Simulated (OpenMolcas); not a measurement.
**Ir²⁺ among point charges: CASSCF and CASPT2 levels and susceptibility**

Aim: the splitting of the states of Ir²⁺ in the field of 6 point charges, its lowest levels with spin-orbit coupling and its magnetic susceptibility.

Program: OpenMolcas 26.06. Level of theory: state-averaged CASSCF and CASPT2, spin-orbit coupling by RASSI with atomic mean-field integrals. These are calculated values, not measurements, unless marked.

## (1) The system

| Property | Result |
| --- | --- |
| Species | Ir²⁺ (iridium, Z = 77, 75 electrons) |
| Basis | ANO-RCC-VDZP [7s6p4d2f], 59 functions |
| Scalar Hamiltonian | DKH2, point nucleus |
| Inactive shells | 1s 2s 2p 3s 3p 3d 4s 4p 4d 4f 5s 5p |
| Active space | 7 electrons in 5 orbitals (5d) |
| Some configurations of this space | 5d7 |
| Orbitals | optimised for each spin and parity, averaged over all roots |

Outer shells as boxes (Hund's rule):

5d7
```
5d [↑↓][↑↓][↑ ][↑ ][↑ ]
```

The ion sits among 6 point charges of -0.85 e arranged as an octahedron (Oh), 1.84 Å from the ion.

Each step is its own input file, run in one work folder so that later steps find the files of earlier ones. Labels, J, g values, rates, χT and fits are worked out afterwards by a script from the matrices that RASSI stores. The input lists half of the charges; inversion (Group=XYZ) makes the rest.

## (2) Basis and integrals

File a.inp:

```
&GATEWAY
Coord
1

Ir 0.0 0.0 0.0
Basis=ANO-RCC-VDZP
Group=XYZ
NoMove
AngMom=0.0 0.0 0.0
AMFI
XField
3 Angstrom 0
1.840000 0.000000 0.000000 -0.850000
0.000000 1.840000 0.000000 -0.850000
0.000000 0.000000 1.840000 -0.850000
&SEWARD
```

Log:

```text
Basis set label: IR.ANO-RCC...7S6P4D2F.

      Electronic valence basis set:
      ------------------
      Associated Effective Charge  77.000000 au
      Associated Actual Charge     77.000000 au
      Nuclear Model: Point charge

      Shell  nPrim  nBasis  Cartesian Spherical Contaminant
         s      24       7        X
         p      21       6        X
         d      15       4                 X
         f      11       2                 X
                  Relativistic Douglas-Kroll-Hess integrals:
                    - DKH order of Hamiltonian: 2
                    - DKH order of Properties : 0
                  Atomic mean-field integrals
```

## (3) Reference wave functions, quartets of even parity, 10 roots

File a.inp:

```
&RASSCF
FileOrb=start.orb
Symmetry=1
Spin=4
nActEl=7 0 0
Inactive=15 19
Ras2=5 0
CIRoot=10 10 1
SDav=10
CIMx=300
Iter=120 100
PrWF=0.3
OrbListing=Nothing
MaxOrb=0
>>> COPY $Project.JobIph JOB001
```

start.orb holds the contracted functions of the basis, ordered by shell, or the orbitals of the step before.

Log:

```text
Wave function specifications:
      -----------------------------

      Number of closed shell electrons          68
      Number of electrons in active shells       7
      Max number of holes in RAS1 space          0
      Max nr of electrons in RAS3 space          0
      Number of inactive orbitals               34
      Number of active orbitals                  5
      Number of secondary orbitals              20
      Spin quantum number                      1.5
      State symmetry                             1
Orbital specifications:
      -----------------------

      Symmetry species                           1   2
                                                ag  au
      Frozen orbitals                            0   0
      Inactive orbitals                         15  19
      Active orbitals                            5   0
      RAS1 orbitals                              0   0
      RAS2 orbitals                              5   0
      RAS3 orbitals                              0   0
      Secondary orbitals                         7  13
      Deleted orbitals                           0   0
      Number of basis functions                 27  32
      Number of CSFs                            10
      Number of root(s) required                10
      Iter CI   SX   CI       RASSCF       Energy    max ROT     max BLB   max BLB  Level Ln srch  Step   QN
          iter iter root      energy       change     param      element    value   shift minimum  type update
 Nr of preliminary CI iterations:   1
      Total energies have been shifted. Add               -17000.00 au
        1   1    6    0  -812.68946236    0.00E+00   8.75E-02   18  25 1  1.73E-01*  0.18   0.00    SX    NO
        2   1    6    0  -812.72330042   -3.38E-02*  2.37E-02   17  23 2  7.15E-02*  0.24   0.00    SX    NO
        3   1    5    0  -812.72808601   -4.79E-03*  1.30E-02   11  27 2  2.92E-02*  0.21   0.00    SX    NO
        4   1    5    0  -812.72916159   -1.08E-03*  5.99E-03   19  25 2  1.60E-02*  0.23   0.00    SX    NO
        5   1    5    0  -812.72944397   -2.82E-04*  1.92E-03   19  25 2 -8.01E-03*  0.22   0.67    QN   YES
        6   1    4    0  -812.72954469   -1.01E-04*  2.95E-04   18  25 1  5.71E-04*  0.22   1.02    QN   YES
        7   1    4    0  -812.72954531   -6.13E-07*  1.39E-04   20  27 1  1.64E-04*  0.22   1.47    LS   YES
        8   1    4    0  -812.72954538   -7.01E-08*  2.40E-05   13  29 2 -7.92E-05   0.22   1.00    QN   YES
        9   1    3    0  -812.72954539   -9.07E-09   1.64E-06   13  29 2 -3.91E-06   0.22   1.05    QN   YES
      Convergence after  9 iterations
       10   1    3    0  -812.72954539   -3.27E-11   1.64E-06   19  22 2  8.01E-07   0.22   1.05    QN   YES
      Natural orbitals and occupation numbers for root  1
      sym 1:   1.050046   1.949954   1.050046   1.949954   1.000000
      Natural orbitals and occupation numbers for root  2
      sym 1:   1.972976   1.027024   1.027024   1.972976   1.000000
      Natural orbitals and occupation numbers for root  3
      sym 1:   1.974577   1.974577   1.000000   1.025423   1.025423
::    RASSCF root number  1 Total energy: -17812.77618320
::    RASSCF root number  2 Total energy: -17812.77618320
::    RASSCF root number  3 Total energy: -17812.77618320
::    RASSCF root number  4 Total energy: -17812.73738286
::    RASSCF root number  5 Total energy: -17812.73738286
::    RASSCF root number  6 Total energy: -17812.73738286
::    RASSCF root number  7 Total energy: -17812.69281723
::    RASSCF root number  8 Total energy: -17812.68731281
::    RASSCF root number  9 Total energy: -17812.68731281
::    RASSCF root number 10 Total energy: -17812.68731281
```

## (4) Reference wave functions, doublets of even parity, 40 roots

File a.inp:

```
&RASSCF
FileOrb=start.orb
Symmetry=1
Spin=2
nActEl=7 0 0
Inactive=15 19
Ras2=5 0
CIRoot=40 40 1
SDav=40
CIMx=300
Iter=120 100
PrWF=0.3
OrbListing=Nothing
MaxOrb=0
>>> COPY $Project.JobIph JOB002
```

Log:

```text
Wave function specifications:
      -----------------------------

      Number of closed shell electrons          68
      Number of electrons in active shells       7
      Max number of holes in RAS1 space          0
      Max nr of electrons in RAS3 space          0
      Number of inactive orbitals               34
      Number of active orbitals                  5
      Number of secondary orbitals              20
      Spin quantum number                      0.5
      State symmetry                             1
Orbital specifications:
      -----------------------

      Symmetry species                           1   2
                                                ag  au
      Frozen orbitals                            0   0
      Inactive orbitals                         15  19
      Active orbitals                            5   0
      RAS1 orbitals                              0   0
      RAS2 orbitals                              5   0
      RAS3 orbitals                              0   0
      Secondary orbitals                         7  13
      Deleted orbitals                           0   0
      Number of basis functions                 27  32
      Number of CSFs                            40
      Number of root(s) required                40
      Iter CI   SX   CI       RASSCF       Energy    max ROT     max BLB   max BLB  Level Ln srch  Step   QN
          iter iter root      energy       change     param      element    value   shift minimum  type update
 Nr of preliminary CI iterations:   1
      Total energies have been shifted. Add               -17000.00 au
        1   1    4    0  -812.64541644    0.00E+00  -4.66E-03   19  26 1 -8.28E-03*  0.21   0.00    SX    NO
        2   1    5    0  -812.64559296   -1.77E-04*  9.01E-04   17  23 2 -4.91E-03*  0.21   0.00    SX    NO
        3   1    5    0  -812.64560883   -1.59E-05*  6.61E-04   16  29 2 -1.73E-03*  0.21   0.00    SX    NO
        4   1    5    0  -812.64561253   -3.70E-06*  3.13E-04   17  23 2 -1.03E-03*  0.21   0.00    SX    NO
        5   1    4    0  -812.64561353   -1.01E-06*  1.14E-04   17  23 2  4.92E-04*  0.21   0.65    QN   YES
        6   1    3    0  -812.64561393   -3.96E-07*  1.69E-06   17  20 2  9.29E-06   0.21   1.00    QN   YES
        7   1    3    0  -812.64561393   -1.35E-10   5.36E-07   17  20 2  2.31E-06   0.21   1.23    QN   YES
      Convergence after  7 iterations
        8   1    3    0  -812.64561393   -2.18E-11   5.36E-07   19  26 1  5.00E-08   0.21   1.23    QN   YES
      Natural orbitals and occupation numbers for root  1
      sym 1:   1.958000   1.956663   1.004864   1.980381   0.100093
      Natural orbitals and occupation numbers for root  2
      sym 1:   1.972030   1.949648   0.100093   1.973366   1.004864
      Natural orbitals and occupation numbers for root  3
      sym 1:   1.971117   1.028585   1.022802   1.971383   1.006113
::    RASSCF root number  1 Total energy: -17812.74406109
::    RASSCF root number  2 Total energy: -17812.74406109
::    RASSCF root number  3 Total energy: -17812.71179127
::    RASSCF root number  4 Total energy: -17812.71179127
::    RASSCF root number  5 Total energy: -17812.71179127
::    RASSCF root number  6 Total energy: -17812.70808975
::    RASSCF root number  7 Total energy: -17812.70808975
::    RASSCF root number  8 Total energy: -17812.70808975
::    RASSCF root number  9 Total energy: -17812.69036298
::    RASSCF root number 10 Total energy: -17812.69036298
::    RASSCF root number 11 Total energy: -17812.69036298
::    RASSCF root number 12 Total energy: -17812.67967325
::    RASSCF root number 13 Total energy: -17812.66964886
::    RASSCF root number 14 Total energy: -17812.66964886
::    RASSCF root number 15 Total energy: -17812.66964886
::    RASSCF root number 16 Total energy: -17812.66539503
::    RASSCF root number 17 Total energy: -17812.66539503
::    RASSCF root number 18 Total energy: -17812.66539503
::    RASSCF root number 19 Total energy: -17812.65810749
::    RASSCF root number 20 Total energy: -17812.65810749
::    RASSCF root number 21 Total energy: -17812.64366154
::    RASSCF root number 22 Total energy: -17812.64366154
::    RASSCF root number 23 Total energy: -17812.64366154
::    RASSCF root number 24 Total energy: -17812.63696783
::    RASSCF root number 25 Total energy: -17812.63696783
::    RASSCF root number 26 Total energy: -17812.63696783
::    RASSCF root number 27 Total energy: -17812.63015948
::    RASSCF root number 28 Total energy: -17812.63015948
::    RASSCF root number 29 Total energy: -17812.61854929
::    RASSCF root number 30 Total energy: -17812.61854929
```

## (5) RASSI: spin-orbit coupling between the states

File a.inp:

```
&RASSI
NrOfJobIphs=2 10 40
1 2 3 4 5 6 7 8 9 10
1 2 3 4 5 6 7 8 9 10 11 12 13 14 15 16 17 18 19 20 21 22 23 24 25 26 27
28 29 30 31 32 33 34 35 36 37 38 39 40
IphNames
JOB001
JOB002
EJob
SpinOrbit
DIPRint=1.0
SOCoupling=1000.0
Subsets=2
Property=9
'ANGMOM' 1 'ANGMOM' 2 'ANGMOM' 3 'MLTPL  1' 1 'MLTPL  1' 2 'MLTPL  1' 3
'AMFI' 1 'AMFI' 2 'AMFI' 3
SOProperty=3
'ANGMOM' 1 'ANGMOM' 2 'ANGMOM' 3
```

Log:

```text
SPIN-FREE ENERGIES:
  (Shifted by EMIN (a.u.) =     -17812.7761832046)

 SF State       Relative EMIN(au)   Rel lowest level(eV)    D:o, cm**(-1)      L_eff

     1             0.0000000000        0.0000000000              0.0000         2.9
     2             0.0000000000        0.0000000000              0.0000         2.9
     3             0.0000000000        0.0000000000              0.0000         2.9
    11             0.0321221110        0.8740871704           7049.9885         4.0
    12             0.0321221110        0.8740871704           7049.9885         4.0
     6             0.0388003404        1.0558110502           8515.6904         3.0
     4             0.0388003404        1.0558110502           8515.6904         3.0
     5             0.0388003404        1.0558110502           8515.6904         3.0
    13             0.0643919373        1.7521938763          14132.3967         4.4
    14             0.0643919373        1.7521938763          14132.3967         4.4
    15             0.0643919373        1.7521938763          14132.3967         4.4
    16             0.0680934552        1.8529173093          14944.7860         3.8
    17             0.0680934552        1.8529173093          14944.7860         3.8
    18             0.0680934552        1.8529173093          14944.7860         3.8
     7             0.0833659764        2.2685037824          18296.7169         3.0
    19             0.0858202214        2.3352871922          18835.3615         2.7
    20             0.0858202214        2.3352871922          18835.3615         2.7
    21             0.0858202214        2.3352871922          18835.3615         2.7
     8             0.0888703950        2.4182866448          19504.7972         1.1
     9             0.0888703950        2.4182866448          19504.7972         1.1
    10             0.0888703950        2.4182866448          19504.7972         1.1
    22             0.0965099515        2.6261695675          21181.4860         4.0
    23             0.1065343452        2.8989472170          23381.5862         4.4
    24             0.1065343452        2.8989472170          23381.5862         4.4
    25             0.1065343452        2.8989472170          23381.5862         4.4
    26             0.1107881754        3.0146998314          24315.1939         4.5
    27             0.1107881754        3.0146998314          24315.1939         4.5
    28             0.1107881754        3.0146998314          24315.1939         4.5
    29             0.1180757114        3.2130037901          25914.6232         3.9
    30             0.1180757114        3.2130037901          25914.6232         3.9
    31             0.1325216625        3.6060981434          29085.1430         3.1
    32             0.1325216625        3.6060981434          29085.1430         3.1
    33             0.1325216625        3.6060981434          29085.1430         3.1
    34             0.1392153747        3.7882433332          30554.2430         4.3
    35             0.1392153747        3.7882433332          30554.2430         4.3
    36             0.1392153747        3.7882433332          30554.2430         4.3
    37             0.1460237252        3.9735079867          32048.5033         3.6
    38             0.1460237252        3.9735079867          32048.5033         3.6
    39             0.1576339157        4.2894373666          34596.6455         3.0
    40             0.1576339157        4.2894373666          34596.6455         3.0
Eigenvalues of complex Hamiltonian:
   -----------------------------------
  (Shifted by EMIN (a.u.) =     -17812.7761832046)

 SO State       Relative EMIN(au)   Rel lowest level(eV)    D:o, cm**(-1)     J-value

     1            -0.0304522533        0.0000000000              0.0000         3.5
     2            -0.0304522533        0.0000000000              0.0000         3.5
     3            -0.0262100560        0.1154360696            931.0547         3.6
     4            -0.0262100560        0.1154360696            931.0547         3.5
     5            -0.0262100560        0.1154360696            931.0547         3.2
     6            -0.0262100560        0.1154360696            931.0547         3.2
     7            -0.0158668845        0.3968881039           3201.1184         2.9
     8            -0.0158668845        0.3968881039           3201.1184         3.4
     9            -0.0158668845        0.3968881039           3201.1184         3.4
    10            -0.0158668845        0.3968881039           3201.1184         3.0
    11             0.0062786520        0.9994988506           8061.5019         2.4
    12             0.0062786520        0.9994988506           8061.5019         2.4
    13             0.0197437373        1.3659024880          11016.7465         2.7
    14             0.0197437373        1.3659024881          11016.7465         2.6
    15             0.0197437373        1.3659024881          11016.7465         2.6
    16             0.0197437373        1.3659024880          11016.7465         2.7
    17             0.0271363011        1.5670643979          12639.2268         2.8
    18             0.0271363011        1.5670643979          12639.2268         2.8
    19             0.0271363011        1.5670643978          12639.2268         2.9
    20             0.0271363011        1.5670643978          12639.2268         2.9
    21             0.0316067062        1.6887103170          13620.3673         2.8
    22             0.0316067062        1.6887103170          13620.3673         2.8
    23             0.0368163673        1.8304724164          14763.7557         2.4
    24             0.0368163673        1.8304724164          14763.7557         2.4
    25             0.0409447469        1.9428113493          15669.8303         2.7
    26             0.0409447469        1.9428113492          15669.8303         2.7
    27             0.0409447469        1.9428113492          15669.8303         2.7
    28             0.0409447469        1.9428113493          15669.8303         2.7
    29             0.0506761444        2.2076161662          17805.6252         2.0
    30             0.0506761444        2.2076161662          17805.6252         2.0
    31             0.0506761444        2.2076161665          17805.6252         2.2
    32             0.0506761444        2.2076161665          17805.6252         2.2
    33             0.0553918354        2.3359366554          18840.5997         3.8
    34             0.0553918354        2.3359366556          18840.5997         3.3
    35             0.0553918354        2.3359366554          18840.5997         3.8
    36             0.0553918354        2.3359366556          18840.5997         3.3
    37             0.0658324374        2.6200399087          21132.0470         2.3
    38             0.0658324374        2.6200399087          21132.0470         2.3
    39             0.0680162157        2.6794635435          21611.3309         3.9
    40             0.0680162157        2.6794635435          21611.3309         3.9
    41             0.0735201910        2.8292343400          22819.3139         2.0
Weights of the five most important spin-orbit-free states for each spin-orbit state.

 SO State  Total energy (au)           Spin-free states, spin, and weights
 -------------------------------------------------------------------------------------------------------
    1        -0.030452       1 1.5  0.2985    2 1.5  0.2985    3 1.5  0.2985   22 0.5  0.0379    5 1.5  0.0120
    2        -0.030452       1 1.5  0.2985    2 1.5  0.2985    3 1.5  0.2985   22 0.5  0.0379    5 1.5  0.0120
    3        -0.026210       3 1.5  0.3317    1 1.5  0.2055    2 1.5  0.1655   12 0.5  0.0641    4 1.5  0.0588
    4        -0.026210       3 1.5  0.3339    1 1.5  0.2119    2 1.5  0.1568   12 0.5  0.0712    4 1.5  0.0550
    5        -0.026210       2 1.5  0.3112    1 1.5  0.2566    3 1.5  0.1349   11 0.5  0.0712    5 1.5  0.0532
    6        -0.026210       2 1.5  0.3034    1 1.5  0.2628    3 1.5  0.1364   11 0.5  0.0640    5 1.5  0.0563
    7        -0.015867       3 1.5  0.2351    1 1.5  0.1914    2 1.5  0.1653    4 1.5  0.0835   11 0.5  0.0627
    8        -0.015867       1 1.5  0.2212    2 1.5  0.2169    3 1.5  0.1538   12 0.5  0.0781    6 1.5  0.0768
    9        -0.015867       2 1.5  0.2256    1 1.5  0.2057    3 1.5  0.1605    5 1.5  0.0750    6 1.5  0.0696
   10        -0.015867       3 1.5  0.2397    2 1.5  0.1813    1 1.5  0.1708    4 1.5  0.0814   11 0.5  0.0799
   11         0.006279       1 1.5  0.3067    3 1.5  0.3067    2 1.5  0.3067    4 1.5  0.0173    5 1.5  0.0173
   12         0.006279       1 1.5  0.3067    3 1.5  0.3067    2 1.5  0.3067    5 1.5  0.0173    4 1.5  0.0173
```

These steps: 6.9 s of run time, 1 thread, shared host.

States without spin-orbit coupling:

```csv
state,degeneracy,E (cm-1),free-ion L (%)
4T1,3,0,F (96)
2E,2,7050,G (48)
4T2,3,8516,F (100)
2T1,3,14132,G (56)
2T2,3,14945,G (69)
4A2,1,18297,F (100)
2T1,3,18835,P (65)
4T1,3,19505,P (96)
2A1,1,21181,G (100)
2T2,3,23382,H (62)
2T1,3,24315,H (68)
2E,2,25915,H (54)
2T2,3,29085,D (70)
2T1,3,30554,H (55)
2E,2,32049,G (50)
2T2,3,34597,F (91)
2A2,1,37334,F (100)
2T1,3,38178,F (69)
2E,2,53769,D (99)
2T2,3,55372,D (89)
```

With spin-orbit coupling:

```csv
E (cm-1),Degeneracy,Label,2S+1,g
0.0,2,Γ6,4,4.84 4.84 4.84
931.1,4,Γ8,4,
3201,4,Γ8,4,
8062,2,Γ7,4,0.09 0.09 0.09
11017,4,Γ8,4,
12639,4,Γ8,4,
13620,2,Γ6,4,2.84 2.84 2.84
14764,2,Γ7,4,1.10 1.10 1.10
15670,4,Γ8,4,
17806,4,Γ8,2,
18841,4,Γ8,2,
21132,2,Γ7,4,1.63 1.63 1.63
21611,2,Γ6,2,1.10 1.10 1.10
22819,4,Γ8,4,
23777,2,Γ6,2,0.90 0.90 0.90
24440,4,Γ8,4,
24982,4,Γ8,4,
25372,2,Γ7,2,0.31 0.31 0.31
26371,2,Γ6,2,2.30 2.30 2.30
28708,4,Γ8,2,
29891,2,Γ7,2,1.39 1.39 1.39
30260,4,Γ8,2,
30737,2,Γ6,2,1.90 1.90 1.90
33036,4,Γ8,2,
```

Principal g values are given for doublets only; a zero marks a field direction without first-order Zeeman splitting.

Powder χT (cm³ K/mol): 2.20 at 2 K, 2.21 at 5 K, 2.23 at 10 K, 2.27 at 20 K, 2.38 at 50 K, 2.57 at 100 K, 2.75 at 150 K, 2.94 at 200 K, 3.11 at 250 K, 3.27 at 300 K.

A ligand-field fit to the states below 45000 cm-1 gives 10Dq = 9210 cm-1, B = 806 cm-1 and C = 3265 cm-1 (C/B = 4.05), with a deviation of 208 cm-1.

(Continued in part 2 of 2.)

Cost: of two timed runs behind this, the shorter needed 2.5 s of wall time and the longer 6.9 s, on one thread (processor not recorded).
